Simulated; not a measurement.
# Al2Ru: substituted relatives, part 2 of 4

Aim: put other elements on the sites of Al2Ru (Ru → Si; Al → Si, Ru → Mo), relax each crystal within the symmetry of the start, and see how size, gap and stability follow.

DFT PBE, scalar-relativistic, plane waves, PAW.

## Step 5: Full relaxation (Al2Si)

input.yaml reads:

```yaml
crystal:
  lattice:
    - [-1.7181328255, 1.7181328255, 4.0840119786]
    - [1.7181328255, -1.7181328255, 4.0840119786]
    - [1.7181328255, 1.7181328255, -4.0840119786]
  atoms:
    - { symbol: Al, position: [0.663063262, 0.663063262, 0.0] }
    - { symbol: Al, position: [0.336936738, 0.336936738, 0.0] }
    - { symbol: Si, position: [0.0, 0.0, 0.0] }
basis:
  ecutwfc: 420
kpoints:
  mp_grid: { grid: [18, 18, 18] }
hamiltonian:
  xc: pbe
scf:
  occupations: { method: gaussian, width: 0.1 }
output:
  forces: true
  stress: true
  eigenvalues: true
  write_density: true
  write_potential: true
  elf: true
  volumetric_format: npy
relax:
  adjacent_minimum: "off"
  f_tol: 0.01
  max_steps: 60
  cell: { stress_tol: 0.1 }
```

On the command line:

```bash
dft run input.yaml --threads 1 --pin off --max-ram 2560MiB --backend cpu --events-out ev --progress --plain --runs-dir out
```

What it wrote, cut to the lines that bear on the results:

```text
Warning: RAYON_NUM_THREADS=1 ignored (pool sized by the plan → 1); use --threads N
[...]
Pseudopotentials: kind: paw
Pseudopotential: Al, paw, valence charge 3, recommended cutoff 420 eV (normal), Al.paw
Pseudopotential: Si, paw, valence charge 4, recommended cutoff 420 eV (normal), Si.paw
Functional definition: PBE
[...]
Crystal: 3 atoms, lattice volume = 48.224 Å³
[...]
  cell:  # Å, volume = 48.0919 Å³
    - [-1.7155216861405143, 1.7155216861405143, 4.085256924798177]
    - [1.7155216861405143, -1.7155216861405143, 4.085256924798177]
    - [1.7155216861405143, 1.7155216861405143, -4.085256924798177]
  atoms:
    - { symbol: Al, position: [0.6630771305023994, 0.6630771305023994, -6.265126672760993e-34] }
    - { symbol: Al, position: [0.3369228694976008, 0.3369228694976008, -3.204947891777185e-34] }
    - { symbol: Si, position: [1.1061449074327825e-21, 1.1061449074327654e-21, -4.495450778408388e-35] }
```

Run time: 58 s. Hardware: 1 thread of Intel Xeon at 2.70GHz, shared host; peak memory 0.57 GiB.

Relaxation path:

```
step  energy from step 1 (eV/cell)  largest force component (eV/Å)  pressure (GPa)  volume (Å³)
   1                        0.0000                          0.0006           -0.18        48.22
   2                       -0.0002                          0.0041            0.03        48.09
   3                       -0.0001                          0.0041            0.03        48.09
```

Step 1 is the start. Step 3 repeats the geometry before it on a plane-wave basis chosen anew for that cell, so its energy need not be comparable with the rows above.

Lengths and angles in the start's conventional setting:

|  | before | after | change |
| --- | --- | --- | --- |
| a (Å) | 3.436 | 3.431 | -0.2 % |
| b (Å) | 3.436 | 3.431 | -0.2 % |
| c (Å) | 8.168 | 8.171 | 0.0 % |
| volume (Å³/atom) | 16.07 | 16.03 | -0.3 % |
| shortest distance (Å) | 2.664 | 2.665 | 0.0 % |
| space group (0.01 Å) | I4/mmm | I4/mmm | same |

Forces and stress were held to the start's 16 operations: a distortion of lower symmetry was not tested.

Axes a, b and c in the maps are those of this run's conventional cell (a, b, c = 3.431, 3.431, 8.171 Å).

Density in a lattice plane of the grid's cell (edges 3.43 and 8.17 Å, at 0.000 of the third edge), which holds Al and Si.

Values in e/Å³, 12 rows by 6 columns:
```
0.36 0.36 0.20 0.13 0.20 0.36
0.25 0.22 0.15 0.13 0.15 0.22
0.17 0.21 0.17 0.13 0.17 0.21
0.06 0.12 0.17 0.13 0.17 0.12
0.16 0.20 0.16 0.13 0.16 0.20
0.24 0.21 0.16 0.13 0.16 0.21
0.16 0.20 0.16 0.13 0.16 0.20
0.06 0.12 0.17 0.13 0.17 0.12
0.17 0.21 0.17 0.13 0.17 0.21
0.25 0.22 0.15 0.13 0.15 0.22
0.36 0.36 0.20 0.13 0.20 0.36
0.04 0.32 0.25 0.13 0.25 0.32
```
Columns run along the first of these edges and rows up along the second, over one cell in 6 and 12 even steps from the bottom left corner. Atoms in the plane (fractional): Al at (0.00, 0.66), Al at (0.00, 0.34), Si at (0.00, 0.00).

ELF in the same plane.

Ten even steps from ' ' (0.06) to '@' (0.69):
```
==**@@%%==::==%%@@**
@@@@@@**--::--**@@@@
@@%%##++--::--++##%%
%%%%##++==--==++##%%
--++####++==++####++
    ==##++--++##==  
::  ::++==::==++::  
  ..++++--::--++++..
%%%%##++::::::++##%%
@@%%##==::..::==##%%
%%%%##++::::::++##%%
  ..++++--::--++++..
::  ::++==::==++::  
    ==##++--++##==  
--++####++==++####++
%%%%##++==--==++##%%
@@%%##++--::--++##%%
@@@@@@**--::--**@@@@
==**@@%%==::==%%@@**
@@++%%@@==..==@@%%++
```
Columns run along the first of these edges and rows up along the second, over one cell in 10 and 20 even steps from the bottom left corner. Atoms in the plane (fractional): Al at (0.00, 0.66), Al at (0.00, 0.34), Si at (0.00, 0.00).

Both are smooth fields of the valence electrons: close to the nuclei they are not physical.

The highest ELF values outside the cores: 0.77 beside Si, off the lines to its neighbours, 1.0 Å from Si; 0.70 in the shell around Si, 1.0 Å from Si; 0.65 on the Al–Al line, 1.1 Å from Al.

## Step 6: Variant: xc_grid 1

input.yaml reads:

```yaml
crystal:
  lattice:
    - [-1.7155216861, 1.7155216861, 4.0852569248]
    - [1.7155216861, -1.7155216861, 4.0852569248]
    - [1.7155216861, 1.7155216861, -4.0852569248]
  atoms:
    - { symbol: Al, position: [0.6630771305, 0.6630771305, 0.0] }
    - { symbol: Al, position: [0.3369228695, 0.3369228695, 0.0] }
    - { symbol: Si, position: [0.0, 0.0, 0.0] }
basis:
  ecutwfc: 420
  xc_grid: 1
kpoints:
  mp_grid: { grid: [18, 18, 18] }
hamiltonian:
  xc: pbe
scf:
  occupations: { method: gaussian, width: 0.1 }
output:
  forces: true
  eigenvalues: true
  stress: true
```

On the command line:

```bash
dft run input.yaml --threads 1 --pin off --max-ram 2560MiB --backend cpu --events-out ev --progress --plain --runs-dir out
```

What it wrote, cut to the lines that bear on the results:

```text
Warning: RAYON_NUM_THREADS=1 ignored (pool sized by the plan → 1); use --threads N
[...]
[... 4 set-up lines as earlier in the session ...]
[...]
Crystal: 3 atoms, lattice volume = 48.092 Å³
Basis set: ecut = 420 eV, 925 PW (Γ)
[...]
  atom   2  Al    -0.00000000     0.00000000     0.00427913
  atom   3  Si     0.00000000    -0.00000000     0.00000000
[...]
--- Stress (GPa, compression-positive) ---
       -0.000140      -0.000000       0.000000
       -0.000000      -0.000140       0.000000
        0.000000      -0.000000       0.088373
  P = ⅓ Tr σ = 0.0294 GPa (0.294 kbar)
--- Band table (eV; the first three rows and the last of 480) ---
  k-point 0: bands = ["-3.6225", "4.9038", "5.1032", "8.8798", "8.8798", "10.2931", "10.5342", "10.5342", "12.3792"]
[...]
```

It took 11 s on 1 thread of Intel Xeon at 2.70GHz, shared host; peak memory 0.51 GiB.

```tsv
run	ending	energy change	pressure (GPa)	gap (eV)	force (eV/Å)	cycles	time
step 5	converged	0	0.0	0.00	0.00	-	58 s
variant	converged	0.0 meV/atom	0.0	0.00	0.00	6	11 s
```

Changing the numerical grids hardly moves the energy: 0.0 meV/atom.

## Step 7: The substitution Al → Si, Ru → Mo

The start of Si2Mo: fractional positions of relaxed Al2Ru, cell scaled by 0.979, a guess from tabulated radii.

## Step 8: A first look at the start (Si2Mo)

input.yaml reads:

```yaml
crystal:
  lattice:
    - [-1.5421175729, 1.5421175729, 4.1491500733]
    - [1.5421175729, -1.5421175729, 4.1491500733]
    - [1.5421175729, 1.5421175729, -4.1491500733]
  atoms:
    - { symbol: Si, position: [0.6593576068, 0.6593576068, 0.0] }
    - { symbol: Si, position: [0.3406423932, 0.3406423932, 0.0] }
    - { symbol: Mo, position: [0.0, 0.0, 0.0] }
basis:
  ecutwfc: 420
kpoints:
  mp_grid: { grid: [8, 8, 8] }
hamiltonian:
  xc: pbe
scf:
  occupations: { method: gaussian, width: 0.1 }
output:
  forces: true
  stress: true
  eigenvalues: true
```

On the command line:

```bash
dft run input.yaml --threads 1 --pin off --max-ram 2560MiB --backend cpu --events-out ev --progress --plain --runs-dir out
```

What it wrote, cut to the lines that bear on the results:

```text
[...]
SCF converged after 6 iterations
Free energy (F): -6228.810842 eV
[...]
E sigma→0 (E₀):  -6228.809861 eV
Entropy (-TS):   -0.001962 eV (-0.654 meV/atom)
Fermi energy:    16.484570 eV
[...]
--- Forces (eV/Å), atoms counted from 1 ---
  atom   1  Si     0.00000000    -0.00000000     0.61719419
  atom   2  Si    -0.00000000    -0.00000000    -0.61719419
  atom   3  Mo     0.00000000     0.00000000    -0.00000000
[...]
--- Stress (GPa, compression-positive) ---
       19.191564      -0.000000      -0.000000
       -0.000000      19.191564       0.000000
        0.000000       0.000000     -12.253700
  P = ⅓ Tr σ = 8.7098 GPa (87.098 kbar)
--- Band table (eV; the first three rows and the last of 59) ---
  k-point 0: bands = ["-44.2563", "-18.4763", "-18.2802", "-18.2802", "2.8064", "9.5288", "11.7988", "12.9869", "14.2350", "14.2350", "17.1464", "19.8107", "19.8896", "20.3472", "20.3472"]
[...]
```

It took 2.2 s on 1 thread of Intel Xeon at 2.70GHz, shared host; peak memory 0.35 GiB.

Read-out: pressure 8.7 GPa, largest force 0.62 eV/Å, gap on this mesh none (metal). Stress or forces are large, so a loose relaxation on a coarse mesh comes first.

(Part 2 of 4 ends here.)
